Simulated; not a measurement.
# YHg: stress in a strained cell

Aim: deform YHg (equal xx and yy strain of -1 %) and compute stress, forces and field gradients with LAPW, PAW and all-electron datasets made for the crystal.

Computed with an electronic-structure code (DFT LDA, scalar-relativistic, unless a step's input says otherwise).

## Step 1: The system as given

Symmetry: Pm-3m, No. 221, cubic system. Conventional cell: a = 3.682 Å, b = 3.682 Å, c = 3.682 Å, α = 90.00°, β = 90.00°, γ = 90.00°. Around Y (site symmetry m-3m) lie 8 Hg at 3.19 Å. Hg (site symmetry m-3m) has 8 Y at 3.19 Å as nearest neighbours.

Structure file:

```cif
data_structure
_symmetry_space_group_name_H-M 'P 1'
_symmetry_Int_Tables_number 1
_cell_length_a 3.6820
_cell_length_b 3.6820
_cell_length_c 3.6820
_cell_angle_alpha 90.000
_cell_angle_beta 90.000
_cell_angle_gamma 90.000
_cell_volume 49.92
loop_
_atom_site_label
_atom_site_type_symbol
_atom_site_fract_x
_atom_site_fract_y
_atom_site_fract_z
_atom_site_occupancy
Y1 Y 0.50000 0.50000 0.50000 1
Hg1 Hg 0.00000 0.00000 0.00000 1
```

Atoms are numbered in the order of the input: Y1, Hg2.

## Step 2: After the deformation

Space group Pm-3m before, P4/mmm after.

## Step 3: LAPW, all electrons

The input, input.yaml:

```yaml
crystal:
  lattice:
    - [3.64518, 0.0, 0.0]
    - [0.0, 3.64518, 0.0]
    - [0.0, 0.0, 3.682]
  atoms:
    - { symbol: "Y", position: [0.5, 0.5, 0.5] }
    - { symbol: Hg, position: [0.0, 0.0, 0.0] }
kpoints:
  mp_grid: { grid: [11, 11, 11] }
  band_path:
    path:
      - [0.0, 0.0, 0.0]
      - [0.0, 0.5, 0.0]
      - [0.5, 0.5, 0.0]
      - [0.0, 0.0, 0.0]
      - [0.0, 0.0, 0.5]
      - [0.0, 0.5, 0.5]
      - [0.5, 0.5, 0.5]
      - [0.0, 0.0, 0.5]
      - [0.0, 0.5, 0.0]
    npoints: 5
scf:
  occupations: { method: fermi_dirac, width: 0.08 }
hamiltonian:
  xc: lda
  pseudopotentials: { kind: all_electron, lapw: { basis_error: 0.00025 } }
output:
  forces: true
  stress: true
  eigenvalues: true
```

Run with:

```
$ dft run input.yaml --threads 1 --pin off --max-ram 3072MiB --backend cpu --events-out ev --progress --plain --runs-dir out
```

The log of the run, cut to the lines that bear on the results:

```text
LAPW: plane waves up to 7.419 Å⁻¹, error target 2.5e-4 eV per atom; small_component_spin mean_spin; Y in spheres of 1.518 Å, 27 of its electrons in bands, Dirac shells []; Hg in spheres of 1.649 Å, 34 of its electrons in bands, Dirac shells []
[...]
Pseudopotentials: kind: all_electron
Pseudopotential: Y, LAPW, valence charge 27, Koelling and Harmon's equation, gaussian nucleus
Pseudopotential: Hg, LAPW, valence charge 34, Koelling and Harmon's equation, gaussian nucleus
Functional definition: SPW92
[...]
Crystal: 2 atoms, lattice volume = 48.924 Å³
Basis set: ecut = 209.71226917132836 eV, 341 PW (Γ), exchange–correlation at level 2
Bands: 37, of which v1, the nominal top of the filled ones, is band 31 counted from 1 (30 counted from 0)
Symmetry: 16 space group operations
Space group: P4/mmm (ITA 123), of the structure as read, at distance tolerance 3.7e-5 Å
k-points: 126 of 1331
[...]
SCF iter   1: F=—  HF=-625557.066247 eV  |F-HF|=—  |Δ(HF+E_count)|=         —  Δρ=1.24e-2  dr2=6.05e-2  ethr=9.90e-5  ⟨swp⟩=3.0  Hψ=28977  notcnv=0
[...]
the basis was enlarged: its passes take 588.6 KiB over the memory plan, 1 of 1 planned eigensolver slots
[...]
SCF iter  10: F=-625556.660591 eV  HF=-625556.660591 eV  |F-HF|=2.69e-8  |Δ(HF+E_count)|=   8.03e-9  Δρ=8.79e-6  dr2=6.29e-8  ethr=4.07e-10  ⟨swp⟩=2.0  Hψ=13920  notcnv=0
[...]
NSCF: frozen V_eff on 41 k-points
SCF converged after 10 iterations
Free energy (F): -625556.660591 eV
[...]
E sigma→0 (E₀):  -625556.637610 eV
Entropy (-TS):   -0.045961 eV (-22.980 meV/atom)
Fermi energy:    16.403801 eV
[...]
--- Forces (eV/Å), atoms counted from 1 ---
  atom   1  Y     -0.00000000     0.00000000     0.00000000
  atom   2  Hg    -0.00000000     0.00000000     0.00000000
[...]
--- Stress (GPa, compression-positive) ---
       -2.004625       0.000000       0.000000
        0.000000      -2.004625       0.000000
        0.000000       0.000000      -2.307254
  P = ⅓ Tr σ = -2.1055 GPa (-21.055 kbar)
--- Band table (eV; the first three rows and the last of 126) ---
[...]
```

It took 64 s on 1 thread of Arm Neoverse V2, shared host; peak memory 0.62 GiB.

Read from it: pressure -2.11 GPa; no gap.

## Step 4: Frozen-core PAW

The input, input.yaml:

```yaml
crystal:
  lattice:
    - [3.64518, 0.0, 0.0]
    - [0.0, 3.64518, 0.0]
    - [0.0, 0.0, 3.682]
  atoms:
    - { symbol: "Y", position: [0.5, 0.5, 0.5] }
    - { symbol: Hg, position: [0.0, 0.0, 0.0] }
kpoints:
  mp_grid: { grid: [11, 11, 11] }
scf:
  occupations: { method: fermi_dirac, width: 0.08 }
hamiltonian:
  xc: lda
  pseudopotentials: { kind: paw }
output:
  forces: true
  stress: true
  eigenvalues: true
  efg: { contact_densities: true }
  write_density: true
  write_potential: true
  elf: true
  volumetric_format: npy
```

Run with:

```
$ dft run input.yaml --threads 1 --pin off --max-ram 3072MiB --backend cpu --events-out ev --progress --plain --runs-dir out
```

The log of the run, cut to the lines that bear on the results:

```text
Y, Hg: output.efg is read without spin–orbit coupling, which moves field gradients at and beside such atoms by some per cent and up to a factor of two; PAW files take it under magnetization.noncollinear and magnetization.spin_orbit
[...]
Pseudopotentials: kind: paw
Pseudopotential: Y, paw, valence charge 11, recommended cutoff 420 eV (normal)
Pseudopotential: Hg, paw, valence charge 20, recommended cutoff 420 eV (normal)
Functional definition: SPW92
[...]
Crystal: 2 atoms, lattice volume = 48.924 Å³
Basis set: ecut = 420 eV, 949 PW (Γ)
Bands: 20, of which v1, the nominal top of the filled ones, is band 16 counted from 1 (15 counted from 0)
Symmetry: 16 space group operations
Space group: P4/mmm (ITA 123), of the structure as read, at distance tolerance 3.7e-5 Å
k-points: 126 of 1331
[...]
  atom   2  Hg     0.00000000    -0.00000000     0.00000000
[...]
--- Stress (GPa, compression-positive) ---
       -2.009385       0.000000       0.000000
        0.000000      -2.009385       0.000000
        0.000000       0.000000      -2.312479
  P = ⅓ Tr σ = -2.1104 GPa (-21.104 kbar)
--- PAW observables at the nuclei: V_zz in 10²¹ V/m², potentials from the cell's mean, atoms counted from 1 ---
  atom   1  Y  V_zz =    -0.079405   η = 0.0000   by run symmetry: allowed
            electrostatic potential = -5720.141728 V   contact ρ = 441933.056454 e/Å³
  atom   2  Hg V_zz =    -0.537926   η = 0.0000   by run symmetry: allowed
            electrostatic potential = -16793.927444 V   contact ρ = 14075677.332612 e/Å³
--- Band table (eV; the first three rows and the last of 126) ---
  k-point 0: bands = ["-101.7485", "-50.0069", "-50.0059", "-50.0059", "-29.0418", "-8.9769", "-8.9643", "-8.9643", "5.8040", "6.0765", "6.0840", "6.6847", "6.6847", "6.7011", "14.1610", "14.1882", "17.7889", "17.7889", "17.8295", "18.2615"]
[...]
```

Wall time 10 s (1 thread of Arm Neoverse V2, shared host); peak memory 0.45 GiB.

Read from it: pressure -2.11 GPa; no gap; Vzz Y1 -0.08 (η = 0.00), Hg2 -0.54 (η = 0.00) (10²¹ V/m²).

Density in a lattice plane of the grid's cell (edges 3.65 and 3.68 Å, at 0.000 of the third edge), which holds Hg.

Ten even steps from ' ' (0.08 e/Å³) to '@' (17.52 e/Å³):
```
%%%%**==::..                          ..::==**%%
**++==--::..                          ..::--==++
----::::..                              ..::::--
......                                      ....
                                                
                                                
                                                
                                                
                                                
                                                
                                                
                                                
                                                
                                                
                                                
......                                      ....
----::::..                              ..::::--
**++==--::..                          ..::--==++
%%%%**==::..                          ..::==**%%
@@@@##++--..                          ..--++##@@
```
Columns run along the first of these edges and rows up along the second, over one cell in 24 and 20 even steps from the bottom left corner. Atoms in the plane (fractional): Hg at (0.00, 0.00).

ELF in the same plane.

Values, 12 rows by 12 columns:
```
0.64 0.56 0.47 0.37 0.30 0.30 0.29 0.30 0.30 0.37 0.47 0.56
0.50 0.47 0.40 0.33 0.32 0.32 0.31 0.32 0.32 0.33 0.40 0.47
0.39 0.36 0.33 0.34 0.35 0.32 0.30 0.32 0.35 0.34 0.33 0.36
0.30 0.30 0.33 0.35 0.33 0.27 0.23 0.27 0.33 0.35 0.33 0.30
0.29 0.30 0.32 0.32 0.27 0.19 0.16 0.19 0.27 0.32 0.32 0.30
0.29 0.30 0.32 0.30 0.23 0.16 0.14 0.16 0.23 0.30 0.32 0.30
0.29 0.30 0.32 0.32 0.27 0.19 0.16 0.19 0.27 0.32 0.32 0.30
0.30 0.30 0.33 0.35 0.33 0.27 0.23 0.27 0.33 0.35 0.33 0.30
0.39 0.36 0.33 0.34 0.35 0.32 0.30 0.32 0.35 0.34 0.33 0.36
0.50 0.47 0.40 0.33 0.32 0.32 0.31 0.32 0.32 0.33 0.40 0.47
0.64 0.56 0.47 0.37 0.30 0.30 0.29 0.30 0.30 0.37 0.47 0.56
0.79 0.64 0.50 0.39 0.30 0.28 0.28 0.28 0.30 0.39 0.50 0.64
```
Columns run along the first of these edges and rows up along the second, over one cell in 12 and 12 even steps from the bottom left corner. Atoms in the plane (fractional): Hg at (0.00, 0.00).

Both are smooth fields of the valence electrons: close to the nuclei they are not physical.

## Step 5: All-electron PAW on datasets made for the crystal

input.yaml, as its differences from that of step 4:

```diff
@@ -14,3 +14,3 @@
   xc: lda
-  pseudopotentials: { kind: paw }
+  pseudopotentials: { kind: all_electron, datasets: crystal }
 output:
@@ -20,5 +20 @@
   efg: { contact_densities: true }
-  write_density: true
-  write_potential: true
-  elf: true
-  volumetric_format: npy
```

Run with:

```
$ dft run input.yaml --threads 1 --pin off --max-ram 3072MiB --backend cpu --events-out ev --progress --plain --runs-dir out
```

The log of the run, cut to the lines that bear on the results:

```text
[...]
band count auto-derived: 17 (N_el = 23.0; filled up to band 12; 16 by the electrons, moments and atoms)
Y, Hg: output.efg is read without spin–orbit coupling, which moves field gradients at and beside such atoms by some per cent and up to a factor of two; PAW files take it under magnetization.noncollinear and magnetization.spin_orbit
[...]
Pseudopotentials: kind: all_electron
Pseudopotential: Y, paw, valence charge 11, recommended cutoff 260 eV (normal), Koelling and Harmon's equation, gaussian nucleus
Pseudopotential: Hg, paw, valence charge 20, recommended cutoff 260 eV (normal), Koelling and Harmon's equation, gaussian nucleus
Functional definition: SPW92
[...]
Crystal: 2 atoms, lattice volume = 48.924 Å³
Basis set: ecut = 260 eV, 461 PW (Γ)
Bands: 17, of which v1, the nominal top of the filled ones, is band 12 counted from 1 (11 counted from 0)
[...]
  atom   2  Hg    -0.00000000     0.00000000     0.00000000
[...]
--- Stress (GPa, compression-positive) ---
       -2.005044       0.000000       0.000000
        0.000000      -2.005044       0.000000
        0.000000       0.000000      -2.307702
  P = ⅓ Tr σ = -2.1059 GPa (-21.059 kbar)
  It holds what live shells' own plane waves past their cutoff add
--- PAW observables at the nuclei: V_zz in 10²¹ V/m², potentials from the cell's mean, atoms counted from 1 ---
  atom   1  Y  V_zz =    -0.078608   η = 0.0000   by run symmetry: allowed
            electrostatic potential = -5715.997369 V   contact ρ = 441993.246547 e/Å³
  atom   2  Hg V_zz =    -0.533341   η = 0.0000   by run symmetry: allowed
            electrostatic potential = -16787.206160 V   contact ρ = 14066440.500440 e/Å³
--- Band table (eV; the first three rows and the last of 126) ---
  k-point 0: bands = ["-26.5461", "-6.4790", "-6.4664", "-6.4664", "8.2979", "8.5706", "8.5782", "9.1806", "9.1806", "9.1970", "16.6564", "16.6836", "20.2851", "20.2851", "20.3257"]
[...]
```

It took 14 s on 1 thread of Arm Neoverse V2, shared host; peak memory 0.59 GiB.

In short: pressure -2.11 GPa; no gap; Vzz Y1 -0.08 (η = 0.00), Hg2 -0.53 (η = 0.00) (10²¹ V/m²).

## Step 6: Side by side

Stress (GPa, compression positive):

| method | xx | yy | zz | yz | xz | xy |
| --- | --- | --- | --- | --- | --- | --- |
| LAPW | -2.00 | -2.00 | -2.31 | 0.00 | 0.00 | 0.00 |
| PAW | -2.01 | -2.01 | -2.31 | 0.00 | 0.00 | 0.00 |
| crystal datasets | -2.01 | -2.01 | -2.31 | 0.00 | 0.00 | 0.00 |

| method | pressure (GPa) | Vzz Y1 (10²¹ V/m²) | Vzz Hg2 (10²¹ V/m²) | SCF cycles, all passes |
| --- | --- | --- | --- | --- |
| LAPW | -2.11 | – | – | 10 |
| PAW | -2.11 | -0.08 | -0.54 | 6 |
| crystal datasets | -2.11 | -0.08 | -0.53 | 9 |

## Step 7: Results

| quantity | value |
| --- | --- |
| pressure | LAPW -2.11, PAW -2.11, crystal datasets -2.11 GPa |
| largest shear or deviatoric stress (LAPW) | 0.20 GPa |

What this shows: The largest part of the stress beyond the pressure is 0.20 GPa in size, in the zz component; the atoms are carried along and not relaxed. No run of the undeformed cell stands beside it, so the pressure holds what the given cell had before the change. PAW: stress within 0.01 GPa of LAPW. Crystal datasets: stress within 0.01 GPa of LAPW. Spin-orbit coupling is left out, though the cell holds Hg; in elements this heavy it can shift bands and gaps by tenths of an eV.
